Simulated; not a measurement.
Runs of the program on AgB2. It takes space group P6/mmm (No. 191, hexagonal). The conventional cell has a = 3.000 Å, b = 3.000 Å, c = 3.240 Å, α = 90.00°, β = 90.00°, γ = 120.00°. Ag (site symmetry 6/mmm) has 12 B at 2.37 Å as nearest neighbours. B (site symmetry -6m2) is surrounded by 3 B at 1.73 Å.

| level | gap on the mesh (eV) | pressure (GPa) | relaxed volume (Å³/atom) |
| --- | --- | --- | --- |
| revPBE | none | 0.0 | 10.95 |
| BLYP | none | 0.0 | 11.42 |
| PBEsol | none | 0.0 | (a) |
| RPBE | none | 0.0 | 11.03 |

Alike in all rows: task relaxation of cell and atoms; potentials or basis built-in PAW; no spin polarisation; cell relaxed; k mesh 10 × 10 × 8; cutoff (eV) 420; smearing fermi-dirac 0.05 eV.

Problem. Estimate the missing entries.

Solution. (a) 10.33.

Caveats: the volume moved by over 15 %; the plane-wave basis is chosen anew once the cell has moved, so the energies of steps on either side of that aren't comparable; the PAW data sets come from PBE, with cores solved anew for the run's functional, which leaves a small shift of forces and pressure.

A k mesh can miss the band edges, and the runs leave out spin-orbit coupling on Ag.

A gap of «none» marks a metal or a gap under the smearing width.

Runs at the PBE level aren't shown here.

Wall-clock times with 3 atoms in the input: revPBE cell relaxation, 16 s; PBEsol cell relaxation, 16 s; RPBE cell relaxation, 16 s; BLYP cell relaxation, 21 s. They ran on 2 threads of Arm Neoverse V1. This isn't a like-for-like benchmark. The hosts were shared with other jobs. The program was a development build.
